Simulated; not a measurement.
# Ge: response to strain

Ge is deformed so: equal xx and yy strain of -3 %. What stress and forces result, by LAPW, PAW and all-electron datasets made for the crystal?

Program: an electronic-structure code. Level of theory: DFT LDA, scalar-relativistic. These are calculated values, not measurements.

### 1 The system as given

The structure is cubic, space group Fd-3m (No. 227). The conventional cell has a = 5.658 Å, b = 5.658 Å, c = 5.658 Å, α = 90.00°, β = 90.00°, γ = 90.00°. Around Ge (site symmetry -43m) lie 4 Ge at 2.45 Å.

As a file:

```
CELL_PARAMETERS angstrom
0.00000 2.82877 2.82877
2.82877 0.00000 2.82877
2.82877 2.82877 0.00000
ATOMIC_POSITIONS crystal
Ge 0.50000 0.50000 0.50000
Ge 0.75000 0.75000 0.75000
```

Atoms are numbered in the order of the input: Ge1, Ge2.

### 2 After the deformation

Space group Fd-3m before, I4_1/amd after.

### 3 Full-potential LAPW

input.yaml reads:

```yaml
crystal:
  lattice:
    - [0.0, 2.7439069, 2.82877]
    - [2.7439069, 0.0, 2.82877]
    - [2.7439069, 2.7439069, 0.0]
  atoms:
    - { symbol: Ge, position: [0.5, 0.5, 0.5] }
    - { symbol: Ge, position: [0.75, 0.75, 0.75] }
kpoints:
  mp_grid: { grid: [10, 10, 10] }
  band_path:
    path:
      - [0.0, 0.0, 0.0]
      - [0.0, 0.5, 0.5]
      - [0.25, 0.75, 0.5]
      - [0.0, 0.5, 0.0]
      - [0.0, 0.0, 0.0]
      - [0.5, 0.5, 0.0]
      - [0.3676125, 0.6323875, 0.0]
      - [-0.3676125, 0.3676125, 0.0]
      - [0.0, 0.0, 0.0]
    npoints: 5
scf:
  occupations: { method: fermi_dirac, width: 0.05 }
hamiltonian:
  xc: lda
  pseudopotentials: { kind: all_electron, lapw: { basis_error: 0.00025 } }
output:
  forces: true
  stress: true
  eigenvalues: true
```

Started as:

```
$ dft run input.yaml --threads 1 --pin off --max-ram 3072MiB --backend cpu --events-out ev --progress --plain --runs-dir out
```

Log, cut to the lines that bear on the results:

```text
LAPW: plane waves up to 10.081 Å⁻¹, error target 2.5e-4 eV per atom; small_component_spin mean_spin; Ge in spheres of 1.201 Å, 22 of its electrons in bands, Dirac shells []
[...]
Pseudopotentials: kind: all_electron
Pseudopotential: Ge, LAPW, valence charge 22, Koelling and Harmon's equation, gaussian nucleus
Functional definition: SPW92
[...]
Crystal: 2 atoms, lattice volume = 42.596 Å³
Basis set: ecut = 387.1673654943509 eV, 733 PW (Γ), FFT grids on a1−a2, a2, a3, exchange–correlation at level 2
Bands: 27, of which v1, the nominal top of the filled ones, is band 22 counted from 1 (21 counted from 0)
Symmetry: 16 space group operations
Space group: I41/amd (ITA 141), of the structure as read, at distance tolerance 3.5e-5 Å
k-points: 102 of 1000
[...]
SCF iter   1: F=—  HF=-114074.468446 eV  |F-HF|=—  |Δ(HF+E_count)|=         —  Δρ=3.18e-2  dr2=4.85e-1  ethr=1.10e-3  ⟨swp⟩=2.0  Hψ=17009  notcnv=0
[...]
the basis was enlarged: its passes take 252.4 KiB over the memory plan, 1 of 1 planned eigensolver slots
[...]
SCF iter   6: F=-114074.294558 eV  HF=-114074.294558 eV  |F-HF|=7.28e-10  |Δ(HF+E_count)|=   2.86e-7  Δρ=5.73e-6  dr2=8.59e-9  ethr=2.16e-9  ⟨swp⟩=2.3  Hψ=7692  notcnv=0
[...]
NSCF: frozen V_eff on 41 k-points
SCF converged after 6 iterations
Free energy (F): -114074.294558 eV
[...]
E sigma→0 (E₀):  -114074.294330 eV
Entropy (-TS):   -0.000455 eV (-0.228 meV/atom)
Fermi energy:    10.717154 eV
[...]
--- Forces (eV/Å), atoms counted from 1 ---
  atom   1  Ge    -0.00000000     0.00000000     0.00000000
  atom   2  Ge     0.00000000     0.00000000     0.00000000
[...]
--- Stress (GPa, compression-positive) ---
        4.156005       0.000000       0.000000
        0.000000       4.156005       0.000000
        0.000000       0.000000       1.668746
  P = ⅓ Tr σ = 3.3269 GPa (33.269 kbar)
--- Band table (eV; the first three rows and the last of 102) ---
[...]
```

Run time: 48 s. Hardware: 1 thread of Arm Neoverse V2, shared host; peak memory 0.57 GiB.

Result: pressure 3.33 GPa; gap 0.13 eV, indirect from Γ to N.

### 4 Frozen-core PAW

input.yaml reads:

```yaml
crystal:
  lattice:
    - [0.0, 2.7439069, 2.82877]
    - [2.7439069, 0.0, 2.82877]
    - [2.7439069, 2.7439069, 0.0]
  atoms:
    - { symbol: Ge, position: [0.5, 0.5, 0.5] }
    - { symbol: Ge, position: [0.75, 0.75, 0.75] }
kpoints:
  mp_grid: { grid: [10, 10, 10] }
scf:
  occupations: { method: fermi_dirac, width: 0.05 }
hamiltonian:
  xc: lda
  pseudopotentials: { kind: paw }
output:
  forces: true
  stress: true
  eigenvalues: true
  efg: { contact_densities: true }
```

Started as:

```
$ dft run input.yaml --threads 1 --pin off --max-ram 3072MiB --backend cpu --events-out ev --progress --plain --runs-dir out
```

Log, cut to the lines that bear on the results:

```text
[...]
Pseudopotentials: kind: paw
Pseudopotential: Ge, paw, valence charge 14, recommended cutoff 420 eV (normal)
Functional definition: SPW92
[...]
Crystal: 2 atoms, lattice volume = 42.596 Å³
Basis set: ecut = 420 eV, 869 PW (Γ)
Bands: 18, of which v1, the nominal top of the filled ones, is band 14 counted from 1 (13 counted from 0)
Symmetry: 16 space group operations
Space group: I41/amd (ITA 141), of the structure as read, at distance tolerance 3.5e-5 Å
k-points: 102 of 1000
[...]
SCF iter   1: F=—  HF=-8431.414739 eV  |F-HF|=—  |Δ(HF+E_count)|=         —  Δρ=4.79e-3  dr2=3.81e-3  ethr=1.77e-3  ⟨swp⟩=6.0  Hψ=8796  notcnv=0
[...]
SCF iter   6: F=-8431.412428 eV  HF=-8431.412429 eV  |F-HF|=1.28e-7  |Δ(HF+E_count)|=   5.08e-7  Δρ=1.77e-5  dr2=5.41e-8  ethr=3.57e-10  ⟨swp⟩=4.9  Hψ=7878  notcnv=0
[...]
SCF converged after 6 iterations
Free energy (F): -8431.412428 eV
[...]
  atom   1  Ge    -0.00000000     0.00000000     0.00000000
  atom   2  Ge     0.00000000    -0.00000000     0.00000000
[...]
--- Stress (GPa, compression-positive) ---
        4.132087       0.000000       0.000000
        0.000000       4.132087       0.000000
        0.000000       0.000000       1.643220
  P = ⅓ Tr σ = 3.3025 GPa (33.025 kbar)
--- PAW observables at the nuclei: V_zz in 10²¹ V/m², potentials from the cell's mean, atoms counted from 1 ---
  atom   1  Ge V_zz =    -0.034941   η = 0.0000   by run symmetry: allowed
            electrostatic potential = -4322.311980 V   contact ρ = 209209.740794 e/Å³
  atom   2  Ge V_zz =    -0.034941   η = 0.0000   by run symmetry: allowed
            electrostatic potential = -4322.311980 V   contact ρ = 209209.740794 e/Å³
--- Band table (eV; the first three rows and the last of 102) ---
  k-point 0: bands = ["-15.9306", "-15.9306", "-15.9209", "-15.8886", "-15.8834", "-15.6488", "-15.6354", "-15.6354", "-15.6251", "-15.6174", "-4.2020", "8.9254", "9.1789", "9.1789", "9.4604", "11.6022", "11.6022", "11.7493"]
[...]
```

It took 4.6 s on 1 thread of Arm Neoverse V2, shared host; peak memory 0.36 GiB.

Read from it: pressure 3.30 GPa; Vzz Ge1 -0.03 (η = 0.00) (10²¹ V/m²).

### 5 Datasets made for this crystal

input.yaml, as its differences from that of step 4:

```diff
@@ -14,3 +14,3 @@
   xc: lda
-  pseudopotentials: { kind: paw }
+  pseudopotentials: { kind: all_electron, datasets: crystal }
 output:
```

Started as:

```
$ dft run input.yaml --threads 1 --pin off --max-ram 3072MiB --backend cpu --events-out ev --progress --plain --runs-dir out
```

Log, cut to the lines that bear on the results:

```text
[...]
Pseudopotentials: kind: all_electron
Pseudopotential: Ge, paw, valence charge 14, recommended cutoff 160 eV (normal), Koelling and Harmon's equation, gaussian nucleus
Functional definition: SPW92
[...]
Crystal: 2 atoms, lattice volume = 42.596 Å³
Basis set: ecut = 160 eV, 181 PW (Γ)
Bands: 8, of which v1, the nominal top of the filled ones, is band 4 counted from 1 (3 counted from 0)
Symmetry: 16 space group operations
Space group: I41/amd (ITA 141), of the structure as read, at distance tolerance 3.5e-5 Å
k-points: 102 of 1000
[...]
SCF iter   1: F=—  HF=-114074.508866 eV  |F-HF|=—  |Δ(HF+E_count)|=         —  Δρ=3.70e-2  dr2=5.77e-1  ethr=8.43e-3  ⟨swp⟩=3.0  Hψ=5874  notcnv=0
[...]
SCF iter   7: F=-114074.294673 eV  HF=-114074.294673 eV  |F-HF|=9.90e-10  |Δ(HF+E_count)|=   3.79e-8  Δρ=1.17e-6  dr2=5.59e-10  ethr=3.85e-10  ⟨swp⟩=3.0  Hψ=1598  notcnv=0
[...]
--- Forces (eV/Å), atoms counted from 1 ---
  atom   1  Ge     0.00000000    -0.00000000     0.00000000
  atom   2  Ge    -0.00000000     0.00000000     0.00000000
[...]
--- Stress (GPa, compression-positive) ---
        4.155636       0.000000       0.000000
        0.000000       4.155636       0.000000
        0.000000       0.000000       1.668324
  P = ⅓ Tr σ = 3.3265 GPa (33.265 kbar)
  It holds what live shells' own plane waves past their cutoff add
--- PAW observables at the nuclei: V_zz in 10²¹ V/m², potentials from the cell's mean, atoms counted from 1 ---
  atom   1  Ge V_zz =    -0.033383   η = 0.0000   by run symmetry: allowed
            electrostatic potential = -4318.834559 V   contact ρ = 209276.134586 e/Å³
  atom   2  Ge V_zz =    -0.033383   η = 0.0000   by run symmetry: allowed
            electrostatic potential = -4318.834559 V   contact ρ = 209276.134586 e/Å³
--- Band table (eV; the first three rows and the last of 102) ---
  k-point 0: bands = ["-2.6961", "10.4323", "10.6858", "10.6858", "10.9666", "13.1102", "13.1102"]
[...]
```

It took 5.5 s on 1 thread of Arm Neoverse V2, shared host; peak memory 0.37 GiB.

Read from it: pressure 3.33 GPa; Vzz Ge1 -0.03 (η = 0.00) (10²¹ V/m²).

### 6 Side by side

Stress (GPa, compression positive):

```tsv
method	xx	yy	zz	yz	xz	xy
LAPW	4.16	4.16	1.67	0.00	0.00	0.00
PAW	4.13	4.13	1.64	0.00	0.00	0.00
crystal datasets	4.16	4.16	1.67	0.00	0.00	0.00
```

```
          method  pressure (GPa)  gap on the k mesh (eV)  Vzz Ge1 (10²¹ V/m²)  SCF cycles, all passes
            LAPW            3.33                    0.13                    –                       6
             PAW            3.30                       –                -0.03                       6
crystal datasets            3.33                       –                -0.03                       7
```

### 7 Results

```
                                 quantity                                           value
                                 pressure  LAPW 3.33, PAW 3.30, crystal datasets 3.33 GPa
largest shear or deviatoric stress (LAPW)                                        1.66 GPa
```

What this shows: The largest part of the stress beyond the pressure is 1.66 GPa in size, in the zz component; the atoms are carried along and not relaxed. No run of the undeformed cell stands beside it, so the pressure holds what the given cell had before the change. PAW: stress within 0.03 GPa of LAPW. Crystal datasets: stress within 0.01 GPa of LAPW.
